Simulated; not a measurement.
# TeRh: biaxial against axial strain, part 3 of 3

This session takes TeRh and sets out to strain the cell in the xy plane and along z independently.

DFT PBEsol, scalar-relativistic, plane waves, PAW.

### 22 Point p = 0.050, q = -0.025

Contents of input.yaml:

```yaml
crystal:
  lattice:
    - [4.1894993812, 0.0, 0.0]
    - [-2.0947496906, 3.6282128932, 0.0]
    - [0.0, 0.0, 5.5185]
  atoms:
    - { symbol: Te, position: [0.3333333333, 0.6666666667, 0.25] }
    - { symbol: Te, position: [0.6666666667, 0.3333333333, 0.75] }
    - { symbol: Rh, position: [0.0, 0.0, 0.0] }
    - { symbol: Rh, position: [0.0, 0.0, 0.5] }
basis:
  ecutwfc: 420
kpoints:
  mp_grid: { grid: [12, 12, 8] }
hamiltonian:
  xc: pbesol
scf:
  occupations: { method: gaussian, width: 0.15 }
output:
  forces: true
  stress: true
  eigenvalues: true
```

Command:

```
$ dft run input.yaml --threads 1 --pin off --max-ram 2560MiB --backend cpu --events-out ev --progress --plain --runs-dir out
```

The program printed, cut to the lines that bear on the results:

```text
[...]
SCF converged after 6 iterations
Free energy (F): -26481.585601 eV
[...]
E sigma→0 (E₀):  -26481.568963 eV
Entropy (-TS):   -0.033276 eV (-8.319 meV/atom)
Fermi energy:    14.944381 eV
[...]
--- Forces (eV/Å), atoms counted from 1 ---
  atom   1  Te     0.00000000    -0.00000000     0.00000000
  atom   2  Te     0.00000000     0.00000000     0.00000000
  atom   3  Rh     0.00000000    -0.00000000    -0.00000000
  atom   4  Rh     0.00000000     0.00000000     0.00000000
[...]
--- Stress (GPa, compression-positive) ---
      -10.517788       0.000000       0.000000
        0.000000     -10.517788       0.000000
        0.000000       0.000000      -4.030641
  P = ⅓ Tr σ = -8.3554 GPa (-83.554 kbar)
--- Band table (eV; the first three rows and the last of 95) ---
[...]
```

Run time: 17 s. Hardware: 1 thread of Arm Neoverse V1, shared host; peak memory 0.49 GiB.

### 23 Point p = 0.050, q = 0.025

input.yaml: that of step 22 with these lines changed.

```diff
@@ -4,3 +4,3 @@
     - [-2.0947496906, 3.6282128932, 0.0]
-    - [0.0, 0.0, 5.5185]
+    - [0.0, 0.0, 5.8015]
   atoms:
```

Command:

```
$ dft run input.yaml --threads 1 --pin off --max-ram 2560MiB --backend cpu --events-out ev --progress --plain --runs-dir out
```

The program printed, cut to the lines that bear on the results:

```text
[...]
SCF converged after 6 iterations
Free energy (F): -26481.349898 eV
[...]
E sigma→0 (E₀):  -26481.330991 eV
Entropy (-TS):   -0.037813 eV (-9.453 meV/atom)
Fermi energy:    13.913973 eV
[...]
--- Forces (eV/Å), atoms counted from 1 ---
  atom   1  Te    -0.00000000     0.00000000     0.00000000
  atom   2  Te     0.00000000    -0.00000000     0.00000000
  atom   3  Rh     0.00000000     0.00000000     0.00000000
  atom   4  Rh     0.00000000    -0.00000000     0.00000000
[...]
--- Stress (GPa, compression-positive) ---
      -13.096113      -0.000000       0.000000
        0.000000     -13.096113       0.000000
        0.000000       0.000000     -12.832734
  P = ⅓ Tr σ = -13.0083 GPa (-130.083 kbar)
--- Band table (eV; the first three rows and the last of 95) ---
[...]
```

It took 17 s on 1 thread of Arm Neoverse V1, shared host; peak memory 0.5 GiB.

### 24 At p = -0.025, q = -0.025

input.yaml: that of step 23 with these lines changed.

```diff
@@ -2,5 +2,5 @@
   lattice:
-    - [4.1894993812, 0.0, 0.0]
-    - [-2.0947496906, 3.6282128932, 0.0]
-    - [0.0, 0.0, 5.8015]
+    - [3.8902494254, 0.0, 0.0]
+    - [-1.9451247127, 3.3690548294, 0.0]
+    - [0.0, 0.0, 5.5185]
   atoms:
```

Command:

```
$ dft run input.yaml --threads 1 --pin off --max-ram 2560MiB --backend cpu --events-out ev --progress --plain --runs-dir out
```

The program printed, cut to the lines that bear on the results:

```text
[...]
SCF converged after 7 iterations
Free energy (F): -26481.606893 eV
[...]
E sigma→0 (E₀):  -26481.593626 eV
Entropy (-TS):   -0.026534 eV (-6.634 meV/atom)
Fermi energy:    18.411475 eV
[...]
--- Forces (eV/Å), atoms counted from 1 ---
  atom   1  Te     0.00000000    -0.00000000    -0.00000000
  atom   2  Te     0.00000000     0.00000000     0.00000000
  atom   3  Rh     0.00000000     0.00000000    -0.00000000
  atom   4  Rh     0.00000000     0.00000000     0.00000000
[...]
--- Stress (GPa, compression-positive) ---
       13.481286      -0.000000       0.000000
       -0.000000      13.481286       0.000000
        0.000000       0.000000      12.064204
  P = ⅓ Tr σ = 13.0089 GPa (130.089 kbar)
--- Band table (eV; the first three rows and the last of 95) ---
[...]
```

It took 14 s on 1 thread of Arm Neoverse V1, shared host; peak memory 0.47 GiB.

### 25 p = -0.025, q = 0.025

input.yaml: that of step 24 with these lines changed.

```diff
@@ -4,3 +4,3 @@
     - [-1.9451247127, 3.3690548294, 0.0]
-    - [0.0, 0.0, 5.5185]
+    - [0.0, 0.0, 5.8015]
   atoms:
```

Command:

```
$ dft run input.yaml --threads 1 --pin off --max-ram 2560MiB --backend cpu --events-out ev --progress --plain --runs-dir out
```

The program printed, cut to the lines that bear on the results:

```text
[...]
SCF converged after 7 iterations
Free energy (F): -26481.727570 eV
[...]
E sigma→0 (E₀):  -26481.712221 eV
Entropy (-TS):   -0.030698 eV (-7.675 meV/atom)
Fermi energy:    17.204454 eV
[...]
--- Forces (eV/Å), atoms counted from 1 ---
  atom   1  Te     0.00000000    -0.00000000    -0.00000000
  atom   2  Te     0.00000000     0.00000000     0.00000000
  atom   3  Rh     0.00000000    -0.00000000    -0.00000000
  atom   4  Rh     0.00000000    -0.00000000     0.00000000
[...]
--- Stress (GPa, compression-positive) ---
        5.930586      -0.000000       0.000000
        0.000000       5.930586       0.000000
        0.000000       0.000000      -0.671117
  P = ⅓ Tr σ = 3.7300 GPa (37.300 kbar)
--- Band table (eV; the first three rows and the last of 95) ---
[...]
```

It took 16 s on 1 thread of Arm Neoverse V1, shared host; peak memory 0.47 GiB.

### 26 At p = 0.025, q = -0.025

input.yaml: that of step 25 with these lines changed.

```diff
@@ -2,5 +2,5 @@
   lattice:
-    - [3.8902494254, 0.0, 0.0]
-    - [-1.9451247127, 3.3690548294, 0.0]
-    - [0.0, 0.0, 5.8015]
+    - [4.0897493959, 0.0, 0.0]
+    - [-2.0448746979, 3.5418268719, 0.0]
+    - [0.0, 0.0, 5.5185]
   atoms:
```

Command:

```
$ dft run input.yaml --threads 1 --pin off --max-ram 2560MiB --backend cpu --events-out ev --progress --plain --runs-dir out
```

The program printed, cut to the lines that bear on the results:

```text
[...]
SCF converged after 6 iterations
Free energy (F): -26481.775877 eV
[...]
E sigma→0 (E₀):  -26481.760167 eV
Entropy (-TS):   -0.031421 eV (-7.855 meV/atom)
Fermi energy:    16.013412 eV
[...]
--- Forces (eV/Å), atoms counted from 1 ---
  atom   1  Te    -0.00000000    -0.00000000    -0.00000000
  atom   2  Te     0.00000000     0.00000000     0.00000000
  atom   3  Rh    -0.00000000     0.00000000     0.00000000
  atom   4  Rh    -0.00000000    -0.00000000    -0.00000000
[...]
--- Stress (GPa, compression-positive) ---
       -4.614510      -0.000000       0.000000
       -0.000000      -4.614510       0.000000
        0.000000       0.000000      -0.277822
  P = ⅓ Tr σ = -3.1689 GPa (-31.689 kbar)
--- Band table (eV; the first three rows and the last of 95) ---
[...]
```

It took 15 s on 1 thread of Arm Neoverse V1, shared host; peak memory 0.48 GiB.

### 27 p = 0.025, q = 0.025

input.yaml: that of step 26 with these lines changed.

```diff
@@ -4,3 +4,3 @@
     - [-2.0448746979, 3.5418268719, 0.0]
-    - [0.0, 0.0, 5.5185]
+    - [0.0, 0.0, 5.8015]
   atoms:
```

Command:

```
$ dft run input.yaml --threads 1 --pin off --max-ram 2560MiB --backend cpu --events-out ev --progress --plain --runs-dir out
```

The program printed, cut to the lines that bear on the results:

```text
[...]
SCF converged after 6 iterations
Free energy (F): -26481.631671 eV
[...]
E sigma→0 (E₀):  -26481.614000 eV
Entropy (-TS):   -0.035342 eV (-8.836 meV/atom)
Fermi energy:    14.928933 eV
[...]
--- Forces (eV/Å), atoms counted from 1 ---
  atom   1  Te    -0.00000000    -0.00000000    -0.00000000
  atom   2  Te     0.00000000     0.00000000     0.00000000
  atom   3  Rh    -0.00000000    -0.00000000     0.00000000
  atom   4  Rh    -0.00000000    -0.00000000     0.00000000
[...]
--- Stress (GPa, compression-positive) ---
       -8.412292      -0.000000       0.000000
       -0.000000      -8.412292       0.000000
        0.000000       0.000000     -10.231672
  P = ⅓ Tr σ = -9.0188 GPa (-90.188 kbar)
--- Band table (eV; the first three rows and the last of 95) ---
[...]
```

Run time: 16 s. Hardware: 1 thread of Arm Neoverse V1, shared host; peak memory 0.49 GiB.

### 28 All points together

Energy above the undisturbed cell in meV/atom; points alike by symmetry are filled in, and a dash was not computed:

```
 p \ q  -0.050  -0.025  0.000  0.025  0.050
-0.050   238.9   165.7  117.0   87.5   73.3
-0.025    99.9    52.6   28.4   22.5   31.0
 0.000    31.5     5.1    0.0   12.0   37.7
 0.025    20.2    10.4   20.5   46.4   85.0
 0.050    54.5    58.0   80.1  116.9  165.3
```

Pressure in GPa:

```csv
p \ q,-0.050,-0.025,0.000,0.025,0.050
-0.050,32.4,25.1,18.8,13.4,8.6
-0.025,18.9,13.0,8.0,3.7,0.1
0.000,8.6,3.8,-0.2,-3.6,-6.4
0.025,0.7,-3.2,-6.4,-9.0,-11.2
0.050,-5.2,-8.4,-10.9,-13.0,-14.7
```

### 29 What came out

The summary covers parts 1 to 3.

```
                         quantity                                        value
                    highest point  238.9 meV/atom at (p, q) = (-0.050, -0.050)
lowest point away from the origin              5.1 meV/atom at (0.000, -0.025)
```

The undisturbed cell is the lowest computed point. At |p| = |q| = 0.050, points where p and q have the same sign cost 202.1 meV/atom on average, those of opposite sign 63.9: stretching in the plane is cheaper with a contraction along z. The runs treat Te without spin-orbit coupling.
